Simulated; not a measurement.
# Zn4SiN: from a guess to a relaxed structure, part 3 of 3

The task: take a trial cell of Zn4SiN to zero force and stress.

DFT PBE, scalar-relativistic, plane waves, PAW. Earlier steps stand in the parts before.

**6. Changed: pseudopotentials.kind nc, pseudopotentials.accuracy standard, ecutwfc left out**

The input, input.yaml:

```yaml
crystal:
  lattice:
    - [0.0, 3.5344381012, 3.5344381012]
    - [3.5344381012, 0.0, 3.5344381012]
    - [3.5344381012, 3.5344381012, 0.0]
  atoms:
    - { symbol: Zn, position: [0.6251618244, 0.6251618244, 0.1245145267] }
    - { symbol: Zn, position: [0.6251618244, 0.1245145267, 0.6251618244] }
    - { symbol: Zn, position: [0.1245145267, 0.6251618244, 0.6251618244] }
    - { symbol: Zn, position: [0.6251618244, 0.6251618244, 0.6251618244] }
    - { symbol: Si, position: [0.25, 0.25, 0.25] }
    - { symbol: "N", position: [0.0, 0.0, 0.0], spin: 1.27 }
kpoints:
  mp_grid: { grid: [10, 10, 10] }
hamiltonian:
  xc: pbe
  pseudopotentials: { kind: nc, accuracy: standard }
scf:
  occupations: { method: gaussian, width: 0.1 }
output:
  forces: true
  eigenvalues: true
  stress: true
magnetization:
  spin_polarized: true
```

Started as:

```console
$ dft run input.yaml --threads 1 --pin off --max-ram 2560MiB --backend cpu --events-out ev --progress --plain --runs-dir out
```

The program printed:

```text
Warning: RAYON_NUM_THREADS=1 ignored (pool sized by the plan → 1); use --threads N
Engine: dft, x86_64-unknown-linux-gnu
Pseudopotentials: kind: nc
Pseudopotential: Zn, nc, valence charge 20, recommended cutoff 1142.878222 eV (normal), Zn.nc.paw (PseudoDojo's, or run here from an input of PseudoDojo's; its table is named by hamiltonian.pseudopotentials.accuracy)
Pseudopotential: Si, nc, valence charge 4, recommended cutoff 489.804952 eV (normal), Si.nc.paw (PseudoDojo's, or run here from an input of PseudoDojo's; its table is named by hamiltonian.pseudopotentials.accuracy)
Pseudopotential: N, nc, valence charge 5, recommended cutoff 1142.878222 eV (normal), N.nc.paw (PseudoDojo's, or run here from an input of PseudoDojo's; its table is named by hamiltonian.pseudopotentials.accuracy)
Functional definition: PBE
  parameter kappa = 0.804
  parameter beta = 0.06672455060314922
  exchange = pbe_x(kappa = kappa, mu = beta*pi^2/3)
  correlation = pbe_c(beta = beta)
Crystal: 6 atoms, lattice volume = 88.306 Å³
Basis set: ecut = 1142.878222 eV, 7799 PW (Γ), exchange–correlation on 120×120×120 points (8 copies of the dense FFT grid, shifted against one another)
Bands: 55, of which v1, the nominal top of the filled ones, is band 45 counted from 1 (44 counted from 0)
Symmetry: 24 space group operations
Space group: F-43m (ITA 216), of the structure as read, at distance tolerance 4.5e-5 Å
Magnetic group: BNS 216.74 (UNI 1576), of the structure as read, at distance tolerance 4.5e-5 Å
k-points: 47 of 1000 (time reversal used)
Non-local potential: Zn, projectors of the file, l = 0: 2, l = 1: 2, l = 2: 2
Non-local potential: Si, projectors of the file, l = 0: 2, l = 1: 2, l = 2: 2
Non-local potential: N, projectors of the file, l = 0: 2, l = 1: 2
Starting moments: Σ|m| = 1.27 μB on 1 of 6 sites
Initial wavefunctions: pseudopotential atomic-orbital guess
Functional: x = pbe(κ = 0.804, μ = 0.2195149727645171), c = pbe(β = 0.06672455060314922)
SCF iter   1: F=—  HF=-23145.984464 eV  |F-HF|=—  |Δ(HF+E_count)|=         —  Δρ=3.41e-2 (↑3.41e-2 ↓2.86e-2)  dr2=4.47e0  dr2_m=1.38e-2  M=1.058 μB ∫|m|=1.224 μB  β_m=0.30  ethr=3.10e-3  ⟨swp⟩=7.0  Hψ=19093  notcnv=0  defer=20
preconditioner: auto → Kerker (q_TF=auto, 2.732 Å⁻¹)  [metal: Δε(μ)=0.011 eV  Ē_g=11.365 eV  σ=0.100 eV  W_gap=0.06  n_scr=26 (ndim 8)  ℏωp=29.8 eV  f_vac=0.000  D(μ)=2.86/eV (n_scr^D=14)]
spin=Collinear: Kerker preconditioning applied to the charge; magnetization (m = ρ↑ − ρ↓) channel mixes plain (no charge-response kernel on spin).
SCF iter   2: F=—  HF=-23145.503250 eV  |F-HF|=—  |Δ(HF+E_count)|=   4.81e-1  Δρ=1.30e-2 (↑1.24e-2 ↓1.30e-2)  dr2=4.29e-1  dr2_m=1.19e-2  M=1.164 μB ∫|m|=1.355 μB  β_m=1.00  ethr=3.10e-3  ⟨swp⟩=2.0  Hψ=6577  notcnv=0  defer=77
spin-set hold released at iteration 2 (site moments show no strong build): the magnetisation degrees of freedom join the quasi-Newton model from the next iteration; the mixer history was kept
SCF iter   3: F=—  HF=-23145.478601 eV  |F-HF|=—  |Δ(HF+E_count)|=   2.46e-2  Δρ=8.24e-3 (↑8.24e-3 ↓7.58e-3)  dr2=1.53e-1  dr2_m=2.54e-3  M=1.156 μB ∫|m|=1.421 μB  β_m=0.18  ethr=4.82e-4  ⟨swp⟩=1.7  Hψ=5382  notcnv=0  defer=233
SCF iter   4: F=—  HF=-23145.461606 eV  |F-HF|=—  |Δ(HF+E_count)|=   1.70e-2  Δρ=4.98e-3 (↑4.28e-3 ↓4.98e-3)  dr2=5.82e-2  dr2_m=1.72e-3  M=1.164 μB ∫|m|=1.500 μB  β_m=0.57  ethr=1.72e-4  ⟨swp⟩=1.5  Hψ=5252  notcnv=0  defer=238
SCF iter   5: F=—  HF=-23145.451533 eV  |F-HF|=—  |Δ(HF+E_count)|=   1.01e-2  Δρ=2.15e-3 (↑2.15e-3 ↓1.50e-3)  dr2=3.17e-3  dr2_m=2.27e-3  M=1.190 μB ∫|m|=1.564 μB  β_m=0.59  ethr=6.54e-5  ⟨swp⟩=2.1  Hψ=7577  notcnv=0  defer=241
SCF iter   6: F=—  HF=-23145.453345 eV  |F-HF|=—  |Δ(HF+E_count)|=   1.81e-3  Δρ=9.43e-4 (↑9.43e-4 ↓8.40e-4)  dr2=3.10e-4  dr2_m=5.96e-4  M=1.183 μB ∫|m|=1.530 μB  β_m=0.80  ethr=3.57e-6  ⟨swp⟩=2.0  Hψ=8421  notcnv=0  defer=258
SCF iter   7: F=—  HF=-23145.454115 eV  |F-HF|=—  |Δ(HF+E_count)|=   7.70e-4  Δρ=4.57e-4 (↑3.37e-4 ↓4.57e-4)  dr2=6.93e-5  dr2_m=1.11e-4  M=1.170 μB ∫|m|=1.498 μB  β_m=0.90  ethr=3.49e-7  ⟨swp⟩=2.1  Hψ=7637  notcnv=0  defer=258
SCF iter   8: F=—  HF=-23145.454097 eV  |F-HF|=—  |Δ(HF+E_count)|=   1.73e-5  Δρ=1.35e-4 (↑9.42e-5 ↓1.35e-4)  dr2=7.39e-5  dr2_m=2.43e-6  M=1.163 μB ∫|m|=1.481 μB  β_m=0.95  ethr=7.78e-8  ⟨swp⟩=2.8  Hψ=9254  notcnv=0  defer=259
SCF iter   9: F=—  HF=-23145.454077 eV  |F-HF|=—  |Δ(HF+E_count)|=   2.00e-5  Δρ=1.01e-4 (↑1.01e-4 ↓9.41e-5)  dr2=8.64e-7  dr2_m=7.50e-6  M=1.166 μB ∫|m|=1.487 μB  β_m=0.97  ethr=7.78e-8  ⟨swp⟩=2.0  Hψ=7597  notcnv=0  defer=259
SCF iter  10: F=—  HF=-23145.454087 eV  |F-HF|=—  |Δ(HF+E_count)|=   1.00e-5  Δρ=8.86e-6 (↑8.86e-6 ↓8.63e-6)  dr2=1.66e-7  dr2_m=2.65e-8  M=1.164 μB ∫|m|=1.483 μB  β_m=0.99  ethr=9.71e-10  ⟨swp⟩=3.0  Hψ=9186  notcnv=0  defer=259
SCF iter  11: F=-23145.454088 eV  HF=-23145.454087 eV  |F-HF|=3.25e-9  |Δ(HF+E_count)|=   8.91e-8  Δρ=1.92e-6 (↑1.92e-6 ↓1.53e-6)  dr2=5.84e-9  dr2_m=6.66e-10  M=1.164 μB ∫|m|=1.482 μB  ethr=1.12e-10  ⟨swp⟩=9.5  Hψ=21316  notcnv=0
SCF 1 converged in 11 iterations: F = -23145.454088 eV  dr2 = 5.84e-9
SCF converged after 11 iterations
Magnetization: 1.1642 μB (45.0821 up, 43.9179 down)
Absolute magnetization: 1.4824 μB (∫|ρ↑−ρ↓|)
Spin contamination: 0.1477 ħ² per cell (⟨S²⟩ above its minimum at these occupations)
Per-site moments (μB) at R_I (Å): [(-0.007413020212573851, 1.029595736260208), (-0.007413020212574204, 1.029595736260208), (-0.00741302021257398, 1.029595736260208), (-0.007413020212574226, 1.029595736260208), (0.029913250698916153, 1.2090155590832328), (1.1953141643701346, 1.2087310134283402)]
Free energy (F): -23145.454088 eV
Harris-Foulkes:  -23145.454087 eV  (|F-HF|=3.25e-9)
Internal energy: -23145.447362 eV  (E = F + TS)
E sigma→0 (E₀):  -23145.450725 eV
Entropy (-TS):   -0.006726 eV (-1.121 meV/atom)
Fermi energy:    12.363054 eV
--- Per-component energies (eV) ---
  E_band       = -2253.303571
  E_kinetic    = 10256.862900
  E_local      = -23280.942374  (includes V_loc(G=0)·N_el)
  E_nonlocal   = -5236.056822
  E_hartree    = 9445.592549
  E_xc         = -2564.285130
  E_vxc        = -2884.355266  (∫ρ·V_xc dr)
  E_ewald      = -11766.618484
  E_smearing   = -0.006726  (= −TS)
  E_closure    = 0.000000  (closes the sum)
  Σ components = -23145.454088   (vs F -23145.454088, Δ=0.00e0)
--- Forces (eV/Å), atoms counted from 1 ---
  atom   1  Zn     0.00299716     0.00299716    -0.00299716
  atom   2  Zn     0.00299716    -0.00299716     0.00299716
  atom   3  Zn    -0.00299716     0.00299716     0.00299716
  atom   4  Zn    -0.00299716    -0.00299716    -0.00299716
  atom   5  Si    -0.00000000     0.00000000     0.00000000
  atom   6  N      0.00000000     0.00000000    -0.00000000
  max |Σ_I F_I| component: 2.69e-16 eV/Å
--- Stress (GPa, compression-positive) ---
        0.169134       0.000000      -0.000000
        0.000000       0.169134       0.000000
       -0.000000       0.000000       0.169134
  P = ⅓ Tr σ = 0.1691 GPa (1.691 kbar)
--- Band table (eV; the first three rows and the last of 94) ---
  k-point 0 ↑: bands = ["-114.4525", "-114.4453", "-114.4453", "-114.4453", "-68.6987", "-68.6437", "-68.6437", "-68.6437", "-68.5872", "-68.5872", "-68.5783", "-68.5783", "-68.5783", "-68.5640", "-68.5640", "-68.5640", "-1.5196", "2.2124", "3.6273", "3.7121", "3.7121", "3.7121", "4.0383", "4.0383", "4.2279", "4.2279", "4.2279", "5.0033", "5.0033", "5.0033", "5.0390", "5.0390", "5.0390", "5.0449", "5.0449", "5.4804", "5.4804", "5.4804", "9.0120", "9.4417", "9.4417", "9.4417", "10.3703", "10.7407", "10.7407", "10.7407", "13.8653", "13.8653", "13.8653", "14.2397", "14.2397", "17.5983", "17.5983", "17.5983", "24.5176"]
  k-point 1 ↑: bands = ["-114.4523", "-114.4455", "-114.4453", "-114.4453", "-68.6976", "-68.6443", "-68.6434", "-68.6434", "-68.5870", "-68.5870", "-68.5788", "-68.5783", "-68.5783", "-68.5644", "-68.5644", "-68.5640", "-1.4922", "2.2403", "3.5759", "3.7338", "3.7338", "3.7370", "4.0496", "4.0496", "4.2473", "4.2473", "4.2880", "4.9893", "4.9893", "4.9939", "5.0025", "5.0331", "5.0331", "5.0382", "5.0382", "5.4343", "5.4343", "5.4804", "8.4338", "9.3797", "9.3797", "9.4260", "10.1419", "10.8118", "10.8118", "11.3840", "13.3909", "13.3909", "14.4207", "14.8665", "14.8665", "17.3555", "17.7350", "17.7350", "24.6866"]
  k-point 2 ↑: bands = ["-114.4520", "-114.4458", "-114.4453", "-114.4453", "-68.6946", "-68.6461", "-68.6429", "-68.6429", "-68.5863", "-68.5863", "-68.5801", "-68.5782", "-68.5782", "-68.5658", "-68.5658", "-68.5640", "-1.4191", "2.3236", "3.5070", "3.7679", "3.7919", "3.7919", "4.0850", "4.0850", "4.3063", "4.3063", "4.4203", "4.8669", "4.9295", "4.9295", "5.0006", "5.0192", "5.0192", "5.0325", "5.0325", "5.3099", "5.3099", "5.4804", "7.4265", "9.2521", "9.2521", "9.3040", "10.0647", "10.8909", "10.8909", "12.3297", "13.1057", "13.1057", "15.5921", "15.5921", "15.6548", "16.9093", "18.1826", "18.1826", "23.2648"]
  k-point 46 ↓: bands = ["-114.4454", "-114.4452", "-114.4417", "-114.4417", "-68.6651", "-68.6643", "-68.6346", "-68.6346", "-68.5794", "-68.5793", "-68.5741", "-68.5740", "-68.5682", "-68.5680", "-68.5633", "-68.5633", "0.6223", "3.4745", "3.5481", "3.6430", "4.0409", "4.0663", "4.2791", "4.2844", "4.3816", "4.4679", "4.5707", "4.6243", "4.7353", "4.7757", "4.8129", "4.8312", "4.8509", "4.8882", "5.0336", "5.0610", "5.0669", "5.4838", "5.6577", "5.9718", "8.9311", "10.2921", "10.9855", "11.7241", "13.5251", "14.2568", "14.7958", "15.9892", "16.8146", "17.0100", "17.4434", "17.6654", "19.4076", "20.0683", "21.7032"]
```

Run time: 72 s. Hardware: 1 thread of Intel Xeon 6975P-C (Granite Rapids), shared host; peak memory 1.3 GiB.

| run | ending | energy change | pressure (GPa) | gap (eV) | abs. moment (μB) | force (eV/Å) | cycles | time |
| --- | --- | --- | --- | --- | --- | --- | --- | --- |
| step 5 | converged | - | 0.0 | 0.00 | 1.37 | 0.00 | - | 70 s |
| variant | converged | not comparable | 0.2 | 0.00 | 1.48 | 0.01 | 11 | 72 s |

After a change of potentials the difference of the totals has no physical meaning; the absolute moment goes from 1.37 to 1.48 μB. The cutoff changed too.

**7. Summary of results**

This closing draws on all 3 parts. Changes of volume or cell count from the first structure of part 1.

```
                                                              quantity                                                                      value
                                symmetry at the end (tolerance 0.05 Å)                                                space group F-43m (No. 216)
                                                     conventional cell  a = 7.069 Å, b = 7.069 Å, c = 7.069 Å, α = 90.00°, β = 90.00°, γ = 90.00°
                                                                volume                                                              14.72 Å³/atom
energy over the elements (uncorrected; H, N, O, F and Cl as molecules)                                                              +0.90 eV/atom
                                                       gap on the mesh                                                               none (metal)
                                                          total moment                                                               1.12 μB/cell
```

The space group F-43m (No. 216) is kept, and the volume per atom grows by 8.4 % from the first guess. The formation energy is positive, so the separate elements lie lower. No finished test with a distortion of lower symmetry is shown, so the end may be a saddle point. Other magnetic orders were not searched.
